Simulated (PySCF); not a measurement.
# MoO3 (SMILES [O]=[Mo](=[O])=[O]) at 6 levels

We compute a comparison of 6 runs (PBE/def2-SVPD, PBE0/def2-SVPD, SVWN5/def2-SVPD, TPSS/def2-SVPD, wB97X/def2-SVPD, CCSD(T)/def2-SVPD) of MoO3. 

Program for the calculation: PySCF 2.14.0.

1 further run of the same task is left out (set aside as unsound or not needed). Runs told in other sessions of the task aren't counted.

### 1 The structure to begin with

MoO3 has 4 atoms, charge 0, and is taken as a singlet. SMILES: `[O]=[Mo](=[O])=[O]`. Geometry: relaxed at PBE0-D4/def2-TZVP.

Bond lengths: O1–Mo2 1.692 Å, Mo2–O3 1.692 Å, Mo2–O4 1.692 Å. Angles: O1–Mo2–O3 110.3°, O1–Mo2–O4 110.3°, O3–Mo2–O4 110.3°.

### 2 The energy at PBE/def2-SVPD (core potential) (run 1)

The input, input.py:

```python
from pyscf import gto, dft

mol = gto.M(
    atom='''
O     -1.829255    -0.283081     2.385779
Mo    -0.260971    -0.635893    -0.378512
O      2.847817    -1.148198     0.167808
O     -0.652333     1.953221    -2.213625
''',
    spin=0,
    unit='bohr',
    ecp={'Mo': 'def2-svp'},
    max_memory=1860,
    verbose=4,
    basis='def2-svpd',
)

mf = dft.RKS(mol)
mf.xc = 'pbe'
mf.grids.level = 5
mf.conv_tol = 1e-10
mf.kernel()
if not mf.converged:
    mf = mf.newton().run(mf.mo_coeff, mf.mo_occ)

energy = mf.e_tot
print('Final energy', energy)
```

Run with:

```console
$ OMP_NUM_THREADS=1 python input.py
```

Standard output:

```text
PySCF version 2.14.0

[INPUT] num. atoms = 4
[INPUT] num. electrons = 38
[INPUT] charge = 0
[INPUT] spin (= nelec alpha-beta = 2S) = 0
[INPUT] symmetry False subgroup None
[INPUT] Mole.unit = bohr
[INPUT] Symbol           X                Y                Z      unit          X                Y                Z       unit  Magmom
[INPUT]  1 O     -0.968000058961  -0.149800014044   1.262499877092 AA   -1.829255000000  -0.283081000000   2.385779000000 Bohr   0.0
[INPUT]  2 Mo    -0.138099905911  -0.336500084184  -0.200299924460 AA   -0.260971000000  -0.635893000000  -0.378512000000 Bohr   0.0
[INPUT]  3 O      1.506999857271  -0.607600215224   0.088800169410 AA    2.847817000000  -1.148198000000   0.167808000000 Bohr   0.0
[INPUT]  4 O     -0.345199757531   1.033600041090  -1.171399903523 AA   -0.652333000000   1.953221000000  -2.213625000000 Bohr   0.0

nuclear repulsion = 141.662169698095
number of shells = 39
number of NR pGTOs = 159
number of NR cGTOs = 103
basis = def2-svpd
ecp = {'Mo': 'def2-svp'}

[... 62 lines left out ...]
converged SCF energy = -293.609575010255
Final energy -293.6095750102549
```

Run time: 15 s. Hardware: 1 thread of Arm Neoverse V2, shared host; peak memory 0.52 GiB.

### 3 The energy at PBE0/def2-SVPD (core potential) (run 2)

The input, calc.py:

```python
from pyscf import gto, dft

system = gto.M(
    atom='''
O   -0.968000  -0.149800   1.262500
Mo  -0.138100  -0.336500  -0.200300
O    1.507000  -0.607600   0.088800
O   -0.345200   1.033600  -1.171400
''',
    max_memory=1860,
    ecp={'Mo': 'def2-svp'},
    verbose=3,
    spin=0,
    basis='def2-svpd',
    charge=0,
)

calc0 = dft.RKS(system)
calc0.xc = 'pbe0'
calc0.conv_tol = 1e-10
calc0.grids.level = 5
calc0.kernel()
if not calc0.converged:
    calc0 = calc0.newton().run(calc0.mo_coeff, calc0.mo_occ)

e_tot = calc0.e_tot
print('Final energy', e_tot)
```

Run with:

```console
$ OMP_NUM_THREADS=1 python calc.py
```

Standard output:

```text
converged SCF energy = -293.508475805869
Final energy -293.50847580586935
```

It took 16 s on 1 thread of Arm Neoverse V2, shared host; peak memory 0.52 GiB.

### 4 The energy at SVWN5/def2-SVPD (core potential) (run 3)

The input, run.py:

```python
# [O]=[Mo](=[O])=[O]
from pyscf import gto, dft

mol = gto.Mole()
mol.atom = 'O -0.968000 -0.149800 1.262500; Mo -0.138100 -0.336500 -0.200300; O 1.507000 -0.607600 0.088800; O -0.345200 1.033600 -1.171400'
mol.basis = 'def2-svpd'
mol.max_memory = 1860
mol.verbose = 4
mol.charge = 0
mol.ecp = {'Mo': 'def2-svp'}
mol.spin = 0
mol.build()

mf = dft.RKS(mol, xc='svwn')
mf.conv_tol = 1e-10
mf.grids.level = 5
mf.kernel()
if not mf.converged:
    mf = mf.newton().run(mf.mo_coeff, mf.mo_occ)

e_final = mf.e_tot
print('E(%s) = %.9f' % ('SVWN5', e_final))
```

Run with:

```console
$ OMP_NUM_THREADS=1 python run.py
```

Standard output:

```text
PySCF version 2.14.0

[INPUT] num. atoms = 4
[INPUT] num. electrons = 38
[INPUT] charge = 0
[INPUT] spin (= nelec alpha-beta = 2S) = 0
[INPUT] symmetry False subgroup None
[INPUT] Mole.unit = angstrom
[INPUT] Symbol           X                Y                Z      unit          X                Y                Z       unit  Magmom
[INPUT]  1 O     -0.968000000000  -0.149800000000   1.262500000000 AA   -1.829254888579  -0.283080973460   2.385779232263 Bohr   0.0
[INPUT]  2 Mo    -0.138100000000  -0.336500000000  -0.200300000000 AA   -0.260971177802  -0.635892840916  -0.378512142750 Bohr   0.0
[INPUT]  3 O      1.507000000000  -0.607600000000   0.088800000000 AA    2.847817269720  -1.148197593286   0.167807679861 Bohr   0.0
[INPUT]  4 O     -0.345200000000   1.033600000000  -1.171400000000 AA   -0.652333458200   1.953220922350  -2.213625182316 Bohr   0.0

nuclear repulsion = 141.662163850654
number of shells = 39
number of NR pGTOs = 159
number of NR cGTOs = 103
basis = def2-svpd
ecp = {'Mo': 'def2-svp'}

******** <class 'pyscf.dft.rks.RKS'> ********
method = RKS
initial guess = minao
damping factor = 0
level_shift factor = 0
DIIS = <class 'pyscf.scf.diis.CDIIS'>
diis_start_cycle = 1
diis_space = 8
diis_damp = 0
SCF conv_tol = 1e-10
SCF conv_tol_grad = None
SCF max_cycles = 50
direct_scf = True
direct_scf_tol = 1e-13
XC library pyscf.dft.libxc version 7.0.0
    S. Lehtola, C. Steigemann, M. J.T. Oliveira, and M. A.L. Marques.,  SoftwareX 7, 1–5 (2018)
XC functionals = svwn
    P. A. M. Dirac.,  Math. Proc. Cambridge Philos. Soc. 26, 376 (1930)
    F. Bloch.,  Z. Phys. 57, 545 (1929)
    S. H. Vosko, L. Wilk, and M. Nusair.,  Can. J. Phys. 58, 1200 (1980)
radial grids:
    Treutler-Ahlrichs [JCP 102, 346 (1995); DOI:10.1063/1.469408] (M4) radial grids

becke partition: Becke, JCP 88, 2547 (1988); DOI:10.1063/1.454033
pruning grids: <function nwchem_prune>
grids dens level: 5
symmetrized grids: False
atomic radii adjust function: <function treutler_atomic_radii_adjust>
small_rho_cutoff = 0
Set gradient conv threshold to 1e-05
Initial guess from minao.
tot grids = 176800
init E= -284.727562020826
  HOMO = -0.619155800599625  LUMO = -0.394909005870876  gap/eV = 6.10207
cycle= 1 E= -291.411418962507  delta_E= -6.68  |g|= 1.86  |ddm|= 3.54
  HOMO = -0.113015085853403  LUMO = -0.0618496898161141  gap/eV = 1.39228
cycle= 2 E= -280.005420293744  delta_E= 11.4  |g|= 6.61  |ddm|= 8.53
  HOMO = -0.26256689809809  LUMO = -0.151039500660705  gap/eV = 3.03482
cycle= 3 E= -292.057477833347  delta_E= -12.1  |g|= 0.447  |ddm|= 8.08
  HOMO = -0.325943926019383  LUMO = -0.249716681335716  gap/eV = 2.07425
cycle= 4 E= -292.078703248308  delta_E= -0.0212  |g|= 0.356  |ddm|= 0.926
  HOMO = -0.283436900764696  LUMO = -0.211535323516131  gap/eV = 1.95654
cycle= 5 E= -292.108657556162  delta_E= -0.03  |g|= 0.0591  |ddm|= 0.444
  HOMO = -0.286630960772825  LUMO = -0.212623526813392  gap/eV = 2.01384
cycle= 6 E= -292.108887314848  delta_E= -0.00023  |g|= 0.0481  |ddm|= 0.0674
  HOMO = -0.287057913288564  LUMO = -0.21251523589806  gap/eV = 2.02841
cycle= 7 E= -292.109010290382  delta_E= -0.000123  |g|= 0.0412  |ddm|= 0.0433
  HOMO = -0.28755835760323  LUMO = -0.212231020999671  gap/eV = 2.04976
cycle= 8 E= -292.109323963426  delta_E= -0.000314  |g|= 0.0121  |ddm|= 0.0242
  HOMO = -0.287739351677673  LUMO = -0.212015548677382  gap/eV = 2.06055
cycle= 9 E= -292.109351680272  delta_E= -2.77e-05  |g|= 0.00222  |ddm|= 0.00641
  HOMO = -0.287746688468923  LUMO = -0.211926813739865  gap/eV = 2.06316
cycle= 10 E= -292.109352540814  delta_E= -8.61e-07  |g|= 0.000836  |ddm|= 0.00178
  HOMO = -0.287746489087679  LUMO = -0.211925758921684  gap/eV = 2.06319
cycle= 11 E= -292.109352671547  delta_E= -1.31e-07  |g|= 0.000258  |ddm|= 0.000767
  HOMO = -0.287746036598412  LUMO = -0.211925660447729  gap/eV = 2.06318
cycle= 12 E= -292.109352685387  delta_E= -1.38e-08  |g|= 3.29e-06  |ddm|= 0.000215
  HOMO = -0.287746330852832  LUMO = -0.211925442207146  gap/eV = 2.06319
cycle= 13 E= -292.109352685387  delta_E= -2.84e-13  |g|= 1.77e-06  |ddm|= 7.62e-06
  HOMO = -0.287746273861999  LUMO = -0.21192584870451  gap/eV = 2.06318
Extra cycle  E= -292.109352685375  delta_E= 1.22e-11  |g|= 8.37e-06  |ddm|= 6.76e-06
converged SCF energy = -292.109352685375
E(SVWN5) = -292.109352685
```

Wall time 9.9 s (1 thread of Arm Neoverse V2, shared host); peak memory 0.34 GiB.

Runs 4 to 5 aren't shown in full; the table further down has their settings and results.

### 5 The energy at CCSD(T)/def2-SVPD (core potential) (run 6)

The input, calc.py:

```python
from pyscf import gto, cc

system = gto.M(
    atom='''
O     -1.829255    -0.283081     2.385779
Mo    -0.260971    -0.635893    -0.378512
O      2.847817    -1.148198     0.167808
O     -0.652333     1.953221    -2.213625
''',
    basis='def2-svpd',
    max_memory=1860,
    verbose=3,
    unit='bohr',
    ecp={'Mo': 'def2-svp'},
)

hf = system.RHF()
hf.conv_tol = 1e-10
hf.kernel()
if not hf.converged:
    hf = hf.newton().run(hf.mo_coeff, hf.mo_occ)

mycc = cc.CCSD(hf, frozen=3)
mycc.kernel()
e_t = mycc.ccsd_t()
energy = mycc.e_tot + e_t
print('E = %.10f Eh' % energy)
```

Run with:

```console
$ OMP_NUM_THREADS=1 python calc.py
```

Standard output:

```text
converged SCF energy = -291.879235039117
E(CCSD) = -292.8634314901969  E_corr = -0.9841964510802252
CCSD(T) correction = -0.0683731377378253
E = -292.9318046279 Eh
```

It took 2.5 min on 1 thread of Arm Neoverse V2, shared host; peak memory 0.87 GiB.

### 6 The series

| run | level | integration grid | frozen core orbitals | energy (Eh) | dipole moment (D) of the reference | HOMO energy (eV) | LUMO energy (eV) | wall time |
| --- | --- | --- | --- | --- | --- | --- | --- | --- |
| 1 | PBE/def2-SVPD (core potential) | 5 | – | -293.609575 | 4.68 | -7.58 | -5.50 | 15 s |
| 2 | PBE0/def2-SVPD (core potential) | 5 | – | -293.508476 | 4.95 | -9.22 | -4.81 | 16 s |
| 3 | SVWN5/def2-SVPD (core potential) | 5 | – | -292.109353 | 4.68 | -7.83 | -5.77 | 9.9 s |
| 4 | TPSS/def2-SVPD (core potential) | 5 | – | -293.819028 | 4.78 | -7.66 | -5.34 | 34 s |
| 5 | wB97X/def2-SVPD (core potential) | 5 | – | -293.676127 | 5.08 | -11.61 | -2.64 | 25 s |
| 6 | CCSD(T)/def2-SVPD (core potential) | – | 3 | -292.931805 | 5.67 | -13.25 | -2.16 | 2.5 min |

### 7 Outcome

| quantity | value |
| --- | --- |
| run 6: total energy | -292.93180 Eh |
| run 6: dipole moment (Hartree–Fock density) | 5.67 D |
| run 6: HOMO energy (Hartree–Fock orbitals) | -13.25 eV |
| run 6: LUMO energy (Hartree–Fock orbitals) | -2.16 eV |
| run 6: HOMO–LUMO gap (Hartree–Fock orbitals) | 11.09 eV |
| run 6: correlation energy (3 core orbitals frozen) | -1052.6 mEh |
| run 6: (T) correction | -68.37 mEh |
| run 6: T1 diagnostic | 0.030 |

Over runs 1, 2, 3, 4, 5 the dipole moment (its size) runs from 4.68 D (SVWN5/def2-SVPD) to 5.08 D (wB97X/def2-SVPD). Over runs 1, 2, 3, 4, 5 the HOMO–LUMO gap runs from 2.06 eV (SVWN5/def2-SVPD) to 8.97 eV (wB97X/def2-SVPD). Totals of different functionals can't be ranked against each other. All runs together took 4.2 min, the longest 2.5 min.
